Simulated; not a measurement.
# CsCl: biaxial against axial strain, part 2 of 3

Aim: for CsCl, strain the cell in the xy plane and along z independently.

DFT LDA, scalar-relativistic, plane waves, PAW. The steps go on from the part before.

## (14) Point p = -0.040, q = -0.080

Contents of input.yaml:

```yaml
crystal:
  lattice:
    - [0.0, 3.3696, 3.2292]
    - [3.3696, 0.0, 3.2292]
    - [3.3696, 3.3696, 0.0]
  atoms:
    - { symbol: Cs, position: [0.0, 0.0, 0.0] }
    - { symbol: Cl, position: [0.5, 0.5, 0.5] }
basis:
  ecutwfc: 420
kpoints:
  mp_grid: { grid: [6, 6, 6] }
hamiltonian:
  xc: lda
scf:
  occupations: { method: gaussian, width: 0.05 }
output:
  forces: true
  stress: true
  eigenvalues: true
```

Run with:

```
> dft run input.yaml --threads 1 --pin off --max-ram 2560MiB --backend cpu --events-out ev --progress --plain --runs-dir out
```

Log, cut to the lines that bear on the results:

```text
Warning: RAYON_NUM_THREADS=1 ignored (pool sized by the plan → 1); use --threads N
[...]
Pseudopotentials: kind: paw
Pseudopotential: Cs, paw, valence charge 9, recommended cutoff 420 eV (normal), Cs.paw
Pseudopotential: Cl, paw, valence charge 7, recommended cutoff 420 eV (normal), Cl.paw
Functional definition: SPW92
[...]
Crystal: 2 atoms, lattice volume = 73.330 Å³
Basis set: ecut = 420 eV, 1419 PW (Γ)
[...]
  atom   1  Cs     0.00000000     0.00000000     0.00000000
  atom   2  Cl     0.00000000    -0.00000000    -0.00000000
[...]
--- Stress (GPa, compression-positive) ---
        0.240166       0.000000      -0.000000
        0.000000       0.240166      -0.000000
       -0.000000      -0.000000       2.608324
  P = ⅓ Tr σ = 1.0296 GPa (10.296 kbar)
--- Band table (eV; the first three rows and the last of 30) ---
  k-point 0: bands = ["-16.6295", "-9.9053", "-3.3043", "-3.2209", "-3.2209", "1.9410", "1.9410", "2.1165", "6.9911", "8.8050", "8.8050", "9.0811"]
[...]
```

It took 1.6 s on 1 thread of Arm Neoverse V2, shared host; peak memory 0.31 GiB.

## (15) Point p = -0.040, q = 0.000

input.yaml, as its differences from that of step 14:

```diff
@@ -2,4 +2,4 @@
   lattice:
-    - [0.0, 3.3696, 3.2292]
-    - [3.3696, 0.0, 3.2292]
+    - [0.0, 3.3696, 3.51]
+    - [3.3696, 0.0, 3.51]
     - [3.3696, 3.3696, 0.0]
@@ -20 +20,5 @@
   eigenvalues: true
+  write_density: true
+  write_potential: true
+  elf: true
+  volumetric_format: npy
```

Run with:

```
> dft run input.yaml --threads 1 --pin off --max-ram 2560MiB --backend cpu --events-out ev --progress --plain --runs-dir out
```

Log, cut to the lines that bear on the results:

```text
[...]
SCF converged after 6 iterations
Free energy (F): -6552.906372 eV
[...]
E sigma→0 (E₀):  -6552.906372 eV
Fermi energy:    3.793765 eV
[...]
--- Forces (eV/Å), atoms counted from 1 ---
  atom   1  Cs     0.00000000     0.00000000    -0.00000000
  atom   2  Cl     0.00000000    -0.00000000    -0.00000000
[...]
--- Stress (GPa, compression-positive) ---
       -0.242202       0.000000      -0.000000
        0.000000      -0.242202      -0.000000
       -0.000000      -0.000000      -1.439718
  P = ⅓ Tr σ = -0.6414 GPa (-6.414 kbar)
--- Band table (eV; the first three rows and the last of 30) ---
  k-point 0: bands = ["-17.4129", "-10.4814", "-4.0616", "-4.0616", "-4.0278", "1.2955", "1.3947", "1.3947", "6.0876", "8.0728", "8.3186", "8.3186"]
[...]
```

It took 2.3 s on 1 thread of Arm Neoverse V2, shared host; peak memory 0.33 GiB.

The maps below are laid out on this run's own conventional cell (a, b, c = 4.765, 4.765, 7.020 Å).

Density in a lattice plane of the grid's cell (edges 4.77 and 7.02 Å, at 0.000 of the third edge), which holds Cs and Cl.

Ten even steps from ' ' (-0.07 e/Å³) to '@' (1.72 e/Å³):
```
--++**==::..          ..::==**++
****++--..              ..--++**
----::..                  ..::--
......                      ....
                                
....                          ..
--::....                  ....::
%%**==::..              ..::==**
##@@%%==..              ..==%%@@
  **@@==..              ..==@@**
##@@%%==..              ..==%%@@
%%**==::..              ..::==**
--::....                  ....::
....                          ..
                                
......                      ....
----::..                  ..::--
****++--..              ..--++**
--++**==::..          ..::==**++
  ::**++::..          ..::++**::
```
Columns run along the first of these edges and rows up along the second, over one cell in 16 and 20 even steps from the bottom left corner. Atoms in the plane (fractional): Cs at (0.00, 0.00), Cl at (0.00, 0.50).

ELF in the same plane.

Values, 12 rows by 8 columns:
```
0.67 0.88 0.76 0.05 0.01 0.05 0.76 0.88
0.82 0.73 0.29 0.01 0.00 0.01 0.29 0.73
0.06 0.04 0.02 0.00 0.00 0.00 0.02 0.04
0.76 0.67 0.37 0.03 0.00 0.03 0.37 0.67
0.84 0.87 0.70 0.09 0.01 0.09 0.70 0.87
0.17 0.84 0.77 0.12 0.01 0.12 0.77 0.84
0.84 0.87 0.70 0.09 0.01 0.09 0.70 0.87
0.76 0.67 0.37 0.03 0.00 0.03 0.37 0.67
0.06 0.04 0.02 0.00 0.00 0.00 0.02 0.04
0.82 0.73 0.29 0.01 0.00 0.01 0.29 0.73
0.67 0.88 0.76 0.05 0.01 0.05 0.76 0.88
0.03 0.70 0.84 0.08 0.01 0.08 0.84 0.70
```
Columns run along the first of these edges and rows up along the second, over one cell in 8 and 12 even steps from the bottom left corner. Atoms in the plane (fractional): Cs at (0.00, 0.00), Cl at (0.00, 0.50).

Both are smooth fields of the valence electrons: close to the nuclei they are not physical.

Maxima of ELF outside the ion cores: 0.87 in the shell around Cl, 0.8 Å from Cl.

## (16) p = -0.040, q = 0.080

input.yaml, as its differences from that of step 15:

```diff
@@ -2,4 +2,4 @@
   lattice:
-    - [0.0, 3.3696, 3.51]
-    - [3.3696, 0.0, 3.51]
+    - [0.0, 3.3696, 3.7908]
+    - [3.3696, 0.0, 3.7908]
     - [3.3696, 3.3696, 0.0]
@@ -20,5 +20 @@
   eigenvalues: true
-  write_density: true
-  write_potential: true
-  elf: true
-  volumetric_format: npy
```

Run with:

```
> dft run input.yaml --threads 1 --pin off --max-ram 2560MiB --backend cpu --events-out ev --progress --plain --runs-dir out
```

Log, cut to the lines that bear on the results:

```text
[...]
SCF converged after 6 iterations
Free energy (F): -6552.825192 eV
[...]
E sigma→0 (E₀):  -6552.825192 eV
Fermi energy:    3.139039 eV
[...]
--- Forces (eV/Å), atoms counted from 1 ---
  atom   1  Cs    -0.00000000     0.00000000     0.00000000
  atom   2  Cl     0.00000000     0.00000000     0.00000000
[...]
--- Stress (GPa, compression-positive) ---
       -0.571553       0.000000       0.000000
        0.000000      -0.571553       0.000000
        0.000000       0.000000      -2.342597
  P = ⅓ Tr σ = -1.1619 GPa (-11.619 kbar)
--- Band table (eV; the first three rows and the last of 30) ---
  k-point 0: bands = ["-18.0732", "-10.9681", "-4.7475", "-4.7475", "-4.7224", "0.7371", "0.9113", "0.9113", "5.2930", "7.2611", "7.9232", "7.9232"]
[...]
```

Wall time 1.8 s (1 thread of Arm Neoverse V2, shared host); peak memory 0.32 GiB.

## (17) Point p = 0.000, q = -0.040

input.yaml, as its differences from that of step 16:

```diff
@@ -2,5 +2,5 @@
   lattice:
-    - [0.0, 3.3696, 3.7908]
-    - [3.3696, 0.0, 3.7908]
-    - [3.3696, 3.3696, 0.0]
+    - [0.0, 3.51, 3.3696]
+    - [3.51, 0.0, 3.3696]
+    - [3.51, 3.51, 0.0]
   atoms:
```

Run with:

```
> dft run input.yaml --threads 1 --pin off --max-ram 2560MiB --backend cpu --events-out ev --progress --plain --runs-dir out
```

Log, cut to the lines that bear on the results:

```text
[...]
SCF converged after 6 iterations
Free energy (F): -6552.885905 eV
[...]
E sigma→0 (E₀):  -6552.885905 eV
Fermi energy:    3.444353 eV
[...]
--- Forces (eV/Å), atoms counted from 1 ---
  atom   1  Cs    -0.00000000     0.00000000     0.00000000
  atom   2  Cl     0.00000000     0.00000000    -0.00000000
[...]
--- Stress (GPa, compression-positive) ---
       -1.581873       0.000000       0.000000
        0.000000      -1.581873       0.000000
        0.000000       0.000000      -0.462534
  P = ⅓ Tr σ = -1.2088 GPa (-12.088 kbar)
--- Band table (eV; the first three rows and the last of 30) ---
  k-point 0: bands = ["-17.7816", "-10.7393", "-4.4514", "-4.4130", "-4.4130", "1.0431", "1.0431", "1.1444", "5.6791", "7.8516", "7.8516", "8.0860"]
[...]
```

It took 1.8 s on 1 thread of Arm Neoverse V2, shared host; peak memory 0.33 GiB.

## (18) Point p = 0.000, q = 0.040

input.yaml, as its differences from that of step 17:

```diff
@@ -2,4 +2,4 @@
   lattice:
-    - [0.0, 3.51, 3.3696]
-    - [3.51, 0.0, 3.3696]
+    - [0.0, 3.51, 3.6504]
+    - [3.51, 0.0, 3.6504]
     - [3.51, 3.51, 0.0]
@@ -20 +20,5 @@
   eigenvalues: true
+  write_density: true
+  write_potential: true
+  elf: true
+  volumetric_format: npy
```

Run with:

```
> dft run input.yaml --threads 1 --pin off --max-ram 2560MiB --backend cpu --events-out ev --progress --plain --runs-dir out
```

Log, cut to the lines that bear on the results:

```text
[...]
SCF converged after 6 iterations
Free energy (F): -6552.816171 eV
[...]
E sigma→0 (E₀):  -6552.816171 eV
Fermi energy:    2.769499 eV
[...]
--- Forces (eV/Å), atoms counted from 1 ---
  atom   1  Cs    -0.00000000     0.00000000    -0.00000000
  atom   2  Cl     0.00000000     0.00000000    -0.00000000
[...]
--- Stress (GPa, compression-positive) ---
       -1.844753       0.000000       0.000000
        0.000000      -1.844753       0.000000
        0.000000       0.000000      -2.308823
  P = ⅓ Tr σ = -1.9994 GPa (-19.994 kbar)
--- Band table (eV; the first three rows and the last of 30) ---
  k-point 0: bands = ["-18.4770", "-11.2030", "-5.1326", "-5.1326", "-5.1233", "0.5277", "0.5816", "0.5816", "4.9412", "7.2163", "7.4258", "7.4258"]
[...]
```

Wall time 2.4 s (1 thread of Arm Neoverse V2, shared host); peak memory 0.33 GiB.

Axes a, b and c in the maps are those of this run's conventional cell (a, b, c = 4.964, 4.964, 7.301 Å).

Density in a lattice plane of the grid's cell (edges 4.96 and 7.30 Å, at 0.000 of the third edge), which holds Cs and Cl.

Ten even steps from ' ' (-0.07 e/Å³) to '@' (1.71 e/Å³):
```
--++**==..              ..==**++
****==::..              ..::==**
----::..                  ..::--
....                          ..
                                
..                              
::::....                  ....::
##**--....              ....--**
%%@@##--..              ..--##@@
  **@@==..              ..==@@**
%%@@##--..              ..--##@@
##**--....              ....--**
::::....                  ....::
..                              
                                
....                          ..
----::..                  ..::--
****==::..              ..::==**
--++**==..              ..==**++
  ::**++::              ::++**::
```
Columns run along the first of these edges and rows up along the second, over one cell in 16 and 20 even steps from the bottom left corner. Atoms in the plane (fractional): Cs at (0.00, 0.00), Cl at (0.00, 0.50).

ELF in the same plane.

Ten even steps from '0' (0.00) to '9' (0.89):
```
1599840000048995
9999720000027999
9987410000014789
4431000000000134
0000000000000000
4432100000001234
9886420000024688
9998730000037899
7899841000148998
1699851000158996
7899841000148998
9998730000037899
9886420000024688
4432100000001234
0000000000000000
4431000000000134
9987410000014789
9999720000027999
1599840000048995
0179950000059971
```
Columns run along the first of these edges and rows up along the second, over one cell in 16 and 20 even steps from the bottom left corner. Atoms in the plane (fractional): Cs at (0.00, 0.00), Cl at (0.00, 0.50).

Both are smooth fields of the valence electrons: close to the nuclei they are not physical.

Outside the cores ELF peaks at 0.87 in the shell around Cl, 0.8 Å from Cl.

## (19) At p = 0.040, q = -0.080

Contents of input.yaml:

```yaml
crystal:
  lattice:
    - [0.0, 3.6504, 3.2292]
    - [3.6504, 0.0, 3.2292]
    - [3.6504, 3.6504, 0.0]
  atoms:
    - { symbol: Cs, position: [0.0, 0.0, 0.0] }
    - { symbol: Cl, position: [0.5, 0.5, 0.5] }
basis:
  ecutwfc: 420
kpoints:
  mp_grid: { grid: [6, 6, 6] }
hamiltonian:
  xc: lda
scf:
  occupations: { method: gaussian, width: 0.05 }
output:
  forces: true
  stress: true
  eigenvalues: true
```

Run with:

```
> dft run input.yaml --threads 1 --pin off --max-ram 2560MiB --backend cpu --events-out ev --progress --plain --runs-dir out
```

Log, cut to the lines that bear on the results:

```text
[...]
SCF converged after 6 iterations
Free energy (F): -6552.798334 eV
[...]
E sigma→0 (E₀):  -6552.798334 eV
Fermi energy:    3.220688 eV
[...]
--- Forces (eV/Å), atoms counted from 1 ---
  atom   1  Cs    -0.00000000     0.00000000     0.00000000
  atom   2  Cl     0.00000000     0.00000000     0.00000000
[...]
--- Stress (GPa, compression-positive) ---
       -2.149358       0.000000       0.000000
        0.000000      -2.149358       0.000000
        0.000000       0.000000       1.348242
  P = ⅓ Tr σ = -0.9835 GPa (-9.835 kbar)
--- Band table (eV; the first three rows and the last of 30) ---
  k-point 0: bands = ["-18.0656", "-10.9697", "-4.8341", "-4.6952", "-4.6952", "0.7561", "0.7561", "1.0878", "5.2840", "7.4867", "7.4867", "8.1606"]
[...]
```

Wall time 1.8 s (1 thread of Arm Neoverse V2, shared host); peak memory 0.33 GiB.

## (20) p = 0.040, q = 0.000

input.yaml, as its differences from that of step 19:

```diff
@@ -2,4 +2,4 @@
   lattice:
-    - [0.0, 3.6504, 3.2292]
-    - [3.6504, 0.0, 3.2292]
+    - [0.0, 3.6504, 3.51]
+    - [3.6504, 0.0, 3.51]
     - [3.6504, 3.6504, 0.0]
@@ -20 +20,5 @@
   eigenvalues: true
+  write_density: true
+  write_potential: true
+  elf: true
+  volumetric_format: npy
```

Run with:

```
> dft run input.yaml --threads 1 --pin off --max-ram 2560MiB --backend cpu --events-out ev --progress --plain --runs-dir out
```

Log, cut to the lines that bear on the results:

```text
[...]
SCF converged after 6 iterations
Free energy (F): -6552.767722 eV
[...]
E sigma→0 (E₀):  -6552.767722 eV
Fermi energy:    2.489280 eV
[...]
--- Forces (eV/Å), atoms counted from 1 ---
  atom   1  Cs     0.00000000     0.00000000     0.00000000
  atom   2  Cl     0.00000000     0.00000000    -0.00000000
[...]
--- Stress (GPa, compression-positive) ---
       -2.386546       0.000000       0.000000
        0.000000      -2.386546      -0.000000
        0.000000       0.000000      -1.964670
  P = ⅓ Tr σ = -2.2459 GPa (-22.459 kbar)
--- Band table (eV; the first three rows and the last of 30) ---
  k-point 0: bands = ["-18.8041", "-11.4116", "-5.4677", "-5.4557", "-5.4557", "0.3158", "0.3158", "0.3704", "4.6070", "7.0218", "7.0218", "7.2215"]
[...]
```

It took 2.4 s on 1 thread of Arm Neoverse V2, shared host; peak memory 0.33 GiB.

Axes a, b and c in the maps are those of this run's conventional cell (a, b, c = 5.162, 5.162, 7.020 Å).

Density in a lattice plane of the grid's cell (edges 5.16 and 7.02 Å, at 0.000 of the third edge), which holds Cs and Cl.

Ten even steps from ' ' (-0.25 e/Å³) to '@' (1.70 e/Å³):
```
==++##++--..................--++##++
****++--::..................::--++**
====--::......................::--==
::::..............................::
....................................
::..................................
----::::......................::::--
%%##++--::..................::--++##
%%@@%%==::..................::==%%@@
  **@@++::..................::++@@**
%%@@%%==::..................::==%%@@
%%##++--::..................::--++##
----::::......................::::--
::..................................
....................................
::::..............................::
====--::......................::--==
****++--::..................::--++**
==++##++--..................--++##++
  --****--::..............::--****--
```
Columns run along the first of these edges and rows up along the second, over one cell in 18 and 20 even steps from the bottom left corner. Atoms in the plane (fractional): Cs at (0.00, 0.00), Cl at (0.00, 0.50).

ELF in the same plane.

Ten even steps from '0' (0.00) to '9' (0.89):
```
148996200000269984
899985100000158999
999752000000025799
543210000000001234
000000000000000000
443211000000011234
988753100000135788
999975200000257999
689986300000368998
159987300000378995
689986300000368998
999975200000257999
988753100000135788
443211000000011234
000000000000000000
543210000000001234
999752000000025799
899985100000158999
148996200000269984
017997200000279971
```
Columns run along the first of these edges and rows up along the second, over one cell in 18 and 20 even steps from the bottom left corner. Atoms in the plane (fractional): Cs at (0.00, 0.00), Cl at (0.00, 0.50).

Both are smooth fields of the valence electrons: close to the nuclei they are not physical.

The highest ELF values outside the cores: 0.87 in the shell around Cl, 0.8 Å from Cl.

## (21) Point p = 0.040, q = 0.080

input.yaml, as its differences from that of step 20:

```diff
@@ -2,4 +2,4 @@
   lattice:
-    - [0.0, 3.6504, 3.51]
-    - [3.6504, 0.0, 3.51]
+    - [0.0, 3.6504, 3.7908]
+    - [3.6504, 0.0, 3.7908]
     - [3.6504, 3.6504, 0.0]
@@ -20,5 +20 @@
   eigenvalues: true
-  write_density: true
-  write_potential: true
-  elf: true
-  volumetric_format: npy
```

Run with:

```
> dft run input.yaml --threads 1 --pin off --max-ram 2560MiB --backend cpu --events-out ev --progress --plain --runs-dir out
```

Log, cut to the lines that bear on the results:

```text
[...]
SCF converged after 6 iterations
Free energy (F): -6552.655288 eV
[...]
E sigma→0 (E₀):  -6552.655288 eV
Fermi energy:    1.965254 eV
[...]
--- Forces (eV/Å), atoms counted from 1 ---
  atom   1  Cs     0.00000000     0.00000000     0.00000000
  atom   2  Cl     0.00000000     0.00000000     0.00000000
[...]
--- Stress (GPa, compression-positive) ---
       -2.531148       0.000000       0.000000
        0.000000      -2.531148       0.000000
        0.000000       0.000000      -2.598302
  P = ⅓ Tr σ = -2.5535 GPa (-25.535 kbar)
--- Band table (eV; the first three rows and the last of 30) ---
  k-point 0: bands = ["-19.4207", "-11.7880", "-6.0828", "-6.0784", "-6.0784", "-0.0977", "-0.0719", "-0.0719", "4.0020", "6.4672", "6.6464", "6.6464"]
[...]
```

It took 2 s on 1 thread of Arm Neoverse V2, shared host; peak memory 0.33 GiB.

(Continued in part 3 of 3.)
